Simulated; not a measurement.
# HfTeS: one candidate of a structure search, part 2 of 2

The task: take a trial cell of HfTeS to zero force and stress.

DFT PBE, scalar-relativistic, plane waves, PAW. The steps go on from the part before.

## 4. Full relaxation

The end of the coarse run is made exact in the group found at a tolerance of 0.06 Å and reduced to its primitive cell.

Input file input.yaml:

```yaml
crystal:
  lattice:
    - [4.0102463749, 0.0, 0.0]
    - [0.0, 4.0102463749, 0.0]
    - [0.0, 0.0, 5.3178454698]
  atoms:
    - { symbol: Hf, position: [0.0, 0.0, 0.0] }
    - { symbol: Te, position: [0.5, 0.5, 0.0] }
    - { symbol: S, position: [0.5, 0.5, 0.5] }
basis:
  ecutwfc: 420
kpoints:
  mp_grid: { grid: [12, 12, 10] }
hamiltonian:
  xc: pbe
scf:
  occupations: { method: gaussian, width: 0.1 }
output:
  forces: true
  stress: true
  eigenvalues: true
relax:
  adjacent_minimum: "off"
  f_tol: 0.01
  max_steps: 80
  cell: { stress_tol: 0.05 }
```

Run with:

```sh
dft run input.yaml --threads 1 --pin off --max-ram 2560MiB --backend cpu --events-out ev --progress --plain --runs-dir out
```

The program printed:

```text
Warning: RAYON_NUM_THREADS=1 ignored (pool sized by the plan → 1); use --threads N
Engine: dft, x86_64-unknown-linux-gnu
Pseudopotentials: kind: paw
Pseudopotential: Hf, paw, valence charge 26, recommended cutoff 420 eV (normal), Hf.paw
Pseudopotential: Te, paw, valence charge 16, recommended cutoff 420 eV (normal), Te.paw
Pseudopotential: S, paw, valence charge 6, recommended cutoff 420 eV (normal), S.paw
Functional definition: PBE
  parameter kappa = 0.804
  parameter beta = 0.06672455060314922
  exchange = pbe_x(kappa = kappa, mu = beta*pi^2/3)
  correlation = pbe_c(beta = beta)
Crystal: 3 atoms, lattice volume = 85.522 Å³
Basis set: ecut = 420 eV, 1641 PW (Γ), exchange–correlation on 54×54×72 points (8 copies of the dense FFT grid, shifted against one another)
Bands: 29, of which v1, the nominal top of the filled ones, is band 24 counted from 1 (23 counted from 0)
Symmetry: 16 space group operations
Space group: P4/mmm (ITA 123), of the structure as read, at distance tolerance 4.4e-5 Å
k-points: 168 of 1440
Non-local potential: Hf, projectors of the file, l = 0: 3, l = 1: 2, l = 2: 2, l = 3: 3
Non-local potential: Te, projectors of the file, l = 0: 2, l = 1: 2, l = 2: 2, l = 3: 2
Non-local potential: S, projectors of the file, l = 0: 2, l = 1: 2, l = 2: 2
PAW form: soft (Blöchl's): semilocal exchange-correlation on the pseudo side does not see the compensation charge
PAW one-centre angular grid: Hf, 590 points (default); XC on 64 Gauss nodes
PAW one-centre angular grid: Te, 590 points (default); XC on 64 Gauss nodes
PAW one-centre angular grid: S, 110 points (default); XC on 64 Gauss nodes
Initial density: superposition of atomic densities (neutral atoms: chi_scale 0, normalization atom), corrected by the library's trained network
Initial wavefunctions: pseudopotential atomic-orbital guess
Functional: x = pbe(κ = 0.804, μ = 0.2195149727645171), c = pbe(β = 0.06672455060314922)
SCF iter   1: F=—  HF=-23601.666832 eV  |F-HF|=—  |Δ(HF+E_count)|=         —  Δρ=4.27e-3  dr2=1.14e-2  ethr=1.77e-3  ⟨swp⟩=6.0  Hψ=20250  notcnv=0
preconditioner: auto → LDOS  [metal: Δε(μ)=0.004 eV  Ē_g=10.652 eV  σ=0.100 eV  W_gap=0.02  n_scr=20 (ndim 8)  ℏωp=22.0 eV  f_vac=0.058  D(μ)=3.67/eV (n_scr^D=28)  β→1.0]
SCF iter   2: F=—  HF=-23601.667974 eV  |F-HF|=—  |Δ(HF+E_count)|=   1.14e-3  Δρ=1.12e-3  dr2=1.30e-3  ethr=2.37e-5  ⟨swp⟩=2.0  Hψ=7899  notcnv=0
SCF iter   3: F=—  HF=-23601.668141 eV  |F-HF|=—  |Δ(HF+E_count)|=   1.66e-4  Δρ=6.08e-4  dr2=6.74e-4  ethr=2.71e-6  ⟨swp⟩=2.0  Hψ=7549  notcnv=0
SCF iter   4: F=—  HF=-23601.668047 eV  |F-HF|=—  |Δ(HF+E_count)|=   9.39e-5  Δρ=2.26e-4  dr2=3.92e-5  ethr=1.40e-6  ⟨swp⟩=2.0  Hψ=8896  notcnv=0
SCF iter   5: F=—  HF=-23601.668035 eV  |F-HF|=—  |Δ(HF+E_count)|=   1.20e-5  Δρ=1.30e-4  dr2=2.77e-5  ethr=8.17e-8  ⟨swp⟩=2.0  Hψ=8892  notcnv=0
SCF iter   6: F=—  HF=-23601.668025 eV  |F-HF|=—  |Δ(HF+E_count)|=   9.94e-6  Δρ=5.49e-5  dr2=5.28e-6  ethr=5.78e-8  ⟨swp⟩=2.0  Hψ=7142  notcnv=0
SCF iter   7: F=—  HF=-23601.668023 eV  |F-HF|=—  |Δ(HF+E_count)|=   1.92e-6  Δρ=1.11e-5  dr2=2.31e-7  ethr=1.10e-8  ⟨swp⟩=2.1  Hψ=7972  notcnv=0
SCF iter   8: F=-23601.668023 eV  HF=-23601.668023 eV  |F-HF|=5.05e-9  |Δ(HF+E_count)|=   6.40e-8  Δρ=2.10e-6  dr2=6.67e-9  ethr=2.08e-10  ⟨swp⟩=6.6  Hψ=20935  notcnv=0
SCF 1 converged in 8 iterations: F = -23601.668023 eV  dr2 = 6.67e-9
relax step   1: F+E_penalty+E_count = -23601.66802269 eV  Δ(F+E_penalty+E_count) = +0.000e0 eV  max|allowed force component| = 1.026e-29 eV/Å  Δτ_max = 0.0000 Å  P = +0.185 GPa  Ω = 85.522 Å³  (8 SCF iters, dr2 threshold 1.00e-7 eV, accepted)
Crystal: 3 atoms, lattice volume = 85.462 Å³
Basis set: ecut = 420 eV, 1651 PW (Γ), exchange–correlation on 54×54×72 points (8 copies of the dense FFT grid, shifted against one another)
Initial density: handed on by an earlier stage of this run
Initial wavefunctions: those handed on with the density
iter 1 solved again at ethr=3.58e-6 eV; its pass at ethr=3.10e-3 eV (dr2=1.72e-3 eV) is discarded
SCF iter   1: F=—  HF=-23601.677228 eV  |F-HF|=—  |Δ(HF+E_count)|=         —  Δρ=1.36e-3  dr2=1.74e-3  ethr=3.58e-6  ⟨swp⟩=1.8  Hψ=28345  notcnv=0
preconditioner: auto → LDOS  [metal: Δε(μ)=0.007 eV  Ē_g=10.644 eV  σ=0.100 eV  W_gap=0.04  n_scr=20 (ndim 8)  ℏωp=22.0 eV  f_vac=0.055  D(μ)=3.35/eV (n_scr^D=28)  β→1.0]
SCF iter   2: F=—  HF=-23601.676893 eV  |F-HF|=—  |Δ(HF+E_count)|=   3.35e-4  Δρ=4.92e-4  dr2=2.42e-4  ethr=3.58e-6  ⟨swp⟩=2.0  Hψ=8675  notcnv=0
SCF iter   3: F=—  HF=-23601.676849 eV  |F-HF|=—  |Δ(HF+E_count)|=   4.42e-5  Δρ=1.54e-4  dr2=3.49e-5  ethr=5.05e-7  ⟨swp⟩=2.0  Hψ=8809  notcnv=0
SCF iter   4: F=—  HF=-23601.676849 eV  |F-HF|=—  |Δ(HF+E_count)|=   2.31e-7  Δρ=7.83e-5  dr2=4.13e-6  ethr=7.28e-8  ⟨swp⟩=2.0  Hψ=8924  notcnv=0
SCF iter   5: F=—  HF=-23601.676843 eV  |F-HF|=—  |Δ(HF+E_count)|=   6.50e-6  Δρ=2.78e-5  dr2=1.35e-6  ethr=8.61e-9  ⟨swp⟩=2.0  Hψ=8925  notcnv=0
SCF iter   6: F=-23601.676842 eV  HF=-23601.676842 eV  |F-HF|=4.42e-8  |Δ(HF+E_count)|=   1.27e-7  Δρ=7.83e-6  dr2=8.87e-8  ethr=6.25e-10  ⟨swp⟩=3.3  Hψ=21986  notcnv=0
SCF 2 converged in 6 iterations: F = -23601.676842 eV  dr2 = 8.87e-8
relax step   2: F+E_penalty+E_count = -23601.67684241 eV  Δ(F+E_penalty+E_count) = -8.820e-3 eV  max|allowed force component| = 3.944e-30 eV/Å  Δτ_max = 0.0000 Å  P = +0.317 GPa  Ω = 85.462 Å³  energy of the carried Pulay correction = +1.196e-5 eV  (6 SCF iters, dr2 threshold 3.00e-7 eV, accepted)
Crystal: 3 atoms, lattice volume = 85.999 Å³
iter 1 solved again at ethr=3.78e-6 eV; its pass at ethr=3.10e-3 eV (dr2=1.81e-3 eV) is discarded
SCF iter   1: F=—  HF=-23601.677843 eV  |F-HF|=—  |Δ(HF+E_count)|=         —  Δρ=7.99e-4  dr2=1.79e-3  ethr=3.78e-6  ⟨swp⟩=2.4  Hψ=24062  notcnv=0
preconditioner: auto → LDOS  [metal: Δε(μ)=0.004 eV  Ē_g=10.637 eV  σ=0.100 eV  W_gap=0.02  n_scr=20 (ndim 8)  ℏωp=21.9 eV  f_vac=0.055  D(μ)=3.41/eV (n_scr^D=28)  β→1.0]
SCF iter   2: F=—  HF=-23601.677549 eV  |F-HF|=—  |Δ(HF+E_count)|=   2.94e-4  Δρ=3.10e-4  dr2=6.39e-5  ethr=3.74e-6  ⟨swp⟩=2.0  Hψ=5752  notcnv=0
SCF iter   3: F=—  HF=-23601.677521 eV  |F-HF|=—  |Δ(HF+E_count)|=   2.79e-5  Δρ=1.02e-4  dr2=2.18e-5  ethr=1.33e-7  ⟨swp⟩=2.0  Hψ=8984  notcnv=0
SCF iter   4: F=—  HF=-23601.677519 eV  |F-HF|=—  |Δ(HF+E_count)|=   2.37e-6  Δρ=4.19e-5  dr2=4.62e-6  ethr=4.54e-8  ⟨swp⟩=2.7  Hψ=8138  notcnv=0
SCF iter   5: F=—  HF=-23601.677518 eV  |F-HF|=—  |Δ(HF+E_count)|=   4.54e-7  Δρ=1.30e-5  dr2=3.60e-7  ethr=9.62e-9  ⟨swp⟩=2.5  Hψ=7639  notcnv=0
SCF iter   6: F=-23601.677518 eV  HF=-23601.677518 eV  |F-HF|=3.56e-8  |Δ(HF+E_count)|=   5.28e-8  Δρ=4.25e-6  dr2=1.21e-8  ethr=6.25e-10  ⟨swp⟩=5.9  Hψ=20691  notcnv=0
SCF 3 converged in 6 iterations: F = -23601.677518 eV  dr2 = 1.21e-8
relax step   3: F+E_penalty+E_count = -23601.67751807 eV  Δ(F+E_penalty+E_count) = -6.757e-4 eV  max|allowed force component| = 2.104e-30 eV/Å  Δτ_max = 0.0000 Å  P = -0.104 GPa  Ω = 85.999 Å³  energy of the carried Pulay correction = -6.088e-5 eV  (6 SCF iters, dr2 threshold 3.00e-7 eV, accepted)
Crystal: 3 atoms, lattice volume = 85.858 Å³
iter 1 solved again at ethr=2.77e-7 eV; its pass at ethr=3.10e-3 eV (dr2=1.33e-4 eV) is discarded
SCF iter   1: F=—  HF=-23601.677631 eV  |F-HF|=—  |Δ(HF+E_count)|=         —  Δρ=1.98e-4  dr2=1.26e-4  ethr=2.77e-7  ⟨swp⟩=2.2  Hψ=22310  notcnv=0
preconditioner: auto → LDOS  [metal: Δε(μ)=0.001 eV  Ē_g=10.642 eV  σ=0.100 eV  W_gap=0.01  n_scr=20 (ndim 8)  ℏωp=21.9 eV  f_vac=0.055  D(μ)=3.45/eV (n_scr^D=28)  β→1.0]
SCF iter   2: F=—  HF=-23601.677613 eV  |F-HF|=—  |Δ(HF+E_count)|=   1.78e-5  Δρ=7.12e-5  dr2=3.26e-6  ethr=2.62e-7  ⟨swp⟩=2.0  Hψ=5545  notcnv=0
SCF iter   3: F=—  HF=-23601.677585 eV  |F-HF|=—  |Δ(HF+E_count)|=   2.78e-5  Δρ=3.39e-5  dr2=2.49e-6  ethr=6.80e-9  ⟨swp⟩=2.0  Hψ=8967  notcnv=0
SCF iter   4: F=—  HF=-23601.677585 eV  |F-HF|=—  |Δ(HF+E_count)|=   5.69e-7  Δρ=1.53e-5  dr2=1.36e-7  ethr=5.18e-9  ⟨swp⟩=2.0  Hψ=8912  notcnv=0
SCF iter   5: F=-23601.677584 eV  HF=-23601.677584 eV  |F-HF|=5.11e-9  |Δ(HF+E_count)|=   1.48e-7  Δρ=4.49e-6  dr2=2.40e-8  ethr=7.02e-11  ⟨swp⟩=5.4  Hψ=20664  notcnv=0
SCF 4 converged in 5 iterations: F = -23601.677584 eV  dr2 = 2.40e-8
relax step   4: F+E_penalty+E_count = -23601.67758441 eV  Δ(F+E_penalty+E_count) = -6.634e-5 eV  max|allowed force component| = 1.183e-29 eV/Å  Δτ_max = 0.0000 Å  P = -0.001 GPa  Ω = 85.858 Å³  energy of the carried Pulay correction = -4.184e-5 eV  (5 SCF iters, dr2 threshold 3.37e-8 eV, accepted)
Basis set: ecut = 420 eV, 1651 PW (Γ), exchange–correlation on 54×54×80 points (8 copies of the dense FFT grid, shifted against one another)
Initial wavefunctions: pseudopotential atomic-orbital guess (no wavefunctions were taken with the density)
iter 1 solved again at ethr=1.79e-7 eV; its pass at ethr=3.10e-3 eV (dr2=8.57e-5 eV) is discarded
SCF iter   1: F=—  HF=-23601.677475 eV  |F-HF|=—  |Δ(HF+E_count)|=         —  Δρ=9.26e-5  dr2=1.93e-7  ethr=1.79e-7  ⟨swp⟩=3.9  Hψ=34130  notcnv=0
preconditioner: auto → LDOS  [metal: Δε(μ)=0.001 eV  Ē_g=10.641 eV  σ=0.100 eV  W_gap=0.01  n_scr=20 (ndim 8)  ℏωp=21.9 eV  f_vac=0.057  D(μ)=3.44/eV (n_scr^D=28)  β→1.0]
SCF iter   2: F=—  HF=-23601.677620 eV  |F-HF|=—  |Δ(HF+E_count)|=   1.45e-4  Δρ=3.29e-6  dr2=1.82e-8  ethr=4.01e-10  ⟨swp⟩=2.4  Hψ=8967  notcnv=0
SCF iter   3: F=—  HF=-23601.677620 eV  |F-HF|=—  |Δ(HF+E_count)|=  7.39e-10  Δρ=2.77e-6  dr2=4.22e-9  ethr=3.78e-11  ⟨swp⟩=2.0  Hψ=8981  notcnv=0
SCF iter   4: F=—  HF=-23601.677620 eV  |F-HF|=—  |Δ(HF+E_count)|=   6.91e-9  Δρ=6.80e-7  dr2=4.39e-10  ethr=8.78e-12  ⟨swp⟩=2.0  Hψ=8927  notcnv=0
SCF iter   5: F=—  HF=-23601.677620 eV  |F-HF|=—  |Δ(HF+E_count)|=  3.71e-10  Δρ=3.33e-7  dr2=9.34e-11  ethr=1.00e-12  ⟨swp⟩=2.0  Hψ=7414  notcnv=0
SCF iter   6: F=-23601.677620 eV  HF=-23601.677620 eV  |F-HF|=0.00e0  |Δ(HF+E_count)|=  5.06e-10  Δρ=7.05e-8  dr2=7.14e-12  ethr=1.00e-12  ⟨swp⟩=6.6  Hψ=24917  notcnv=0
SCF 5 converged in 6 iterations: F = -23601.677620 eV  dr2 = 7.14e-12
relax step   5: F+E_penalty+E_count = -23601.67761999 eV  Δ(F+E_penalty+E_count) = -3.557e-5 eV  max|allowed force component| = 1.157e-29 eV/Å  Δτ_max = 0.0000 Å  P = -0.001 GPa  Ω = 85.858 Å³  stress off target by 2.15e-3 GPa  SCF on the basis re-selected at this cell (its energy is not comparable with the rows above)  (6 SCF iters)
basis re-selected at this cell: Δ(F+E_penalty+E_count) = -3.557e-5 eV, ΔP = -0.000 GPa vs the last step (what re-selecting the basis moved, of the pressure what is left beyond the Pulay correction that the steps carried, after the strain that the cell walked since its last selection, with what the two solves' SCF thresholds leave and, on support functions, any second-order correction that the steps lacked; it is no measure of the basis error at this ecutwfc). The dense FFT grid was sized anew with the basis: this SCF ran on 27×27×40 points, the steps before it on 27×27×36, so part of this shift can come from that change (see relax.cell in the input reference). This SCF's stress stands 2.15e-3 GPa from its target on what of the cell is left free (relax.cell.stress_tol is 5.00e-2 GPa) and its largest allowed force component is 1.16e-29 eV/Å (relax.f_tol is 1.00e-2 eV/Å): within both
SCF converged after 6 iterations
Free energy (F): -23601.677620 eV
Harris-Foulkes:  -23601.677620 eV  (|F-HF|=0.00e0)
Internal energy: -23601.660409 eV  (E = F + TS)
E sigma→0 (E₀):  -23601.669015 eV
Entropy (-TS):   -0.017211 eV (-5.737 meV/atom)
Fermi energy:    10.136044 eV
--- Per-component energies (eV) ---
  E_band       = -496.370637
  E_kinetic    = 706.750437
  E_local      = -9295.384027  (includes V_loc(G=0)·N_el)
  E_nonlocal   = -1526.172000
  E_hartree    = 4514.903604
  E_xc         = -518.226756
  E_vxc        = -453.756282  (∫ρ·V_xc dr)
  E_paw        = -12188.640651  (= ΣΔE_a)
  E_vpaw       = 1042.384313  (= ΣTr[D̂ρ^β])
  E_aug_tail   = -0.000181  (compensation charges beyond the density's cutoff)
  E_ewald      = -5294.890836
  E_smearing   = -0.017211  (= −TS)
  E_closure    = -0.000000  (closes the sum)
  Σ components = -23601.677620   (vs F -23601.677620, Δ=0.00e0)
--- Forces (eV/Å), atoms counted from 1 ---
  atom   1  Hf     0.00000000     0.00000000    -0.00000000
  atom   2  Te     0.00000000     0.00000000     0.00000000
  atom   3  S      0.00000000    -0.00000000     0.00000000
  max |Σ_I F_I| component: 2.09e-29 eV/Å
--- Stress (GPa, compression-positive) ---
       -0.002147       0.000000      -0.000000
        0.000000      -0.002147      -0.000000
       -0.000000      -0.000000       0.001820
  P = ⅓ Tr σ = -0.0008 GPa (-0.008 kbar)
--- Band table (eV; the first three rows and the last of 168) ---
  k-point 0: bands = ["-53.6889", "-27.9298", "-27.8891", "-27.8891", "-27.8554", "-27.8133", "-22.4353", "-22.2670", "-22.2670", "-4.0652", "-3.7142", "-3.6977", "-3.6977", "-3.6565", "-3.6533", "-3.6061", "-3.6061", "-0.7293", "3.8589", "7.1256", "7.1256", "8.0014", "9.6899", "9.8695", "9.8695", "10.0660", "10.7261", "10.7261", "11.8286"]
  k-point 1: bands = ["-53.6889", "-27.9298", "-27.8891", "-27.8891", "-27.8554", "-27.8133", "-22.4353", "-22.2670", "-22.2670", "-4.0242", "-3.7142", "-3.6977", "-3.6977", "-3.6565", "-3.6533", "-3.6061", "-3.6061", "-0.8858", "4.1093", "7.1578", "7.1578", "8.0049", "9.7126", "9.7126", "9.7401", "10.0669", "10.8381", "10.8381", "11.7228"]
  k-point 2: bands = ["-53.6889", "-27.9297", "-27.8891", "-27.8891", "-27.8554", "-27.8133", "-22.4354", "-22.2670", "-22.2670", "-3.9045", "-3.7140", "-3.6977", "-3.6977", "-3.6565", "-3.6533", "-3.6061", "-3.6061", "-1.2682", "4.7736", "7.2513", "7.2513", "8.0142", "9.3878", "9.3878", "9.8718", "10.0692", "11.0359", "11.0359", "11.3128"]
  k-point 167: bands = ["-53.6875", "-27.9277", "-27.8901", "-27.8901", "-27.8551", "-27.8056", "-22.4295", "-22.3057", "-22.3057", "-3.7101", "-3.7013", "-3.7013", "-3.6622", "-3.6491", "-3.6021", "-3.6021", "-2.5388", "-1.9439", "5.3711", "5.3711", "7.1076", "7.1076", "8.4382", "9.0052", "10.0116", "10.8387", "10.8387", "11.0955", "12.0118"]
--- Relaxed structure (4 steps of the walk, 4 accepted, 1 SCFs on fresh bases) ---
  F+E_penalty+E_count = -23601.67761999 eV   max|allowed force component| = 1.157e-29 eV/Å   (the final SCF, on the basis selected at the relaxed cell)
  cell:  # Å, volume = 85.8575 Å³
    - [3.989727876767685, -6.354678897075869e-34, 0.0]
    - [-6.354678897075869e-34, 3.989727876767685, 0.0]
    - [0.0, 0.0, 5.393761031449963]
  atoms:
    - { symbol: Hf, position: [3.0015767180190712e-36, -1.25065696584128e-36, 0.0] }
    - { symbol: Te, position: [0.49999999999999994, 0.49999999999999994, 0.0] }
    - { symbol: S, position: [0.49999999999999994, 0.49999999999999994, 0.5] }
```

It took 3.7 min on 1 thread of Intel Xeon at 2.50GHz (Skylake/Cascade Lake), shared host; peak memory 0.64 GiB.

The steps of the relaxation:

| step | E - E(step 1) (eV/cell) | largest force component (eV/Å) | pressure (GPa) | volume (Å³) |
| --- | --- | --- | --- | --- |
| 1 | 0.0000 | 0.0000 | 0.19 | 85.52 |
| 2 | -0.0088 | 0.0000 | 0.32 | 85.46 |
| 3 | -0.0095 | 0.0000 | -0.10 | 86.00 |
| 4 | -0.0096 | 0.0000 | 0.00 | 85.86 |
| 5 | -0.0096 | 0.0000 | 0.00 | 85.86 |

Step 1 is the start. Step 5 repeats the geometry before it on a plane-wave basis chosen anew for that cell, so its energy need not be comparable with the rows above.

|  | before | after | change |
| --- | --- | --- | --- |
| a (Å) | 4.010 | 3.990 | -0.5 % |
| b (Å) | 4.010 | 3.990 | -0.5 % |
| c (Å) | 5.318 | 5.394 | +1.4 % |
| volume (Å³/atom) | 28.51 | 28.62 | +0.4 % |
| shortest distance (Å) | 2.659 | 2.697 | +1.4 % |
| space group (0.01 Å) | P4/mmm | P4/mmm | same |

The run keeps the 16 symmetry operations of the start, so it could not have lowered the symmetry.

## 5. Results

What follows sums up all 2 parts. Changes of volume or cell count from the first structure of part 1.

| quantity | value |
| --- | --- |
| symmetry at the end (tolerance 0.05 Å) | space group P4/mmm (No. 123) |
| conventional cell | a = 3.990 Å, b = 3.990 Å, c = 5.394 Å, α = 90.00°, β = 90.00°, γ = 90.00° |
| volume | 28.62 Å³/atom |
| energy over the elements | +0.57 eV/atom |
| gap on the mesh | none (metal) |

In words: The symmetry goes from space group Pmmm (No. 47) to space group P4/mmm (No. 123), and the volume per atom grows by 18.2 % from the first guess. The formation energy is positive, so the separate elements lie lower. No finished test with a distortion of lower symmetry is shown, so the end may be a saddle point. Spin-orbit coupling is left out for Hf, Te.
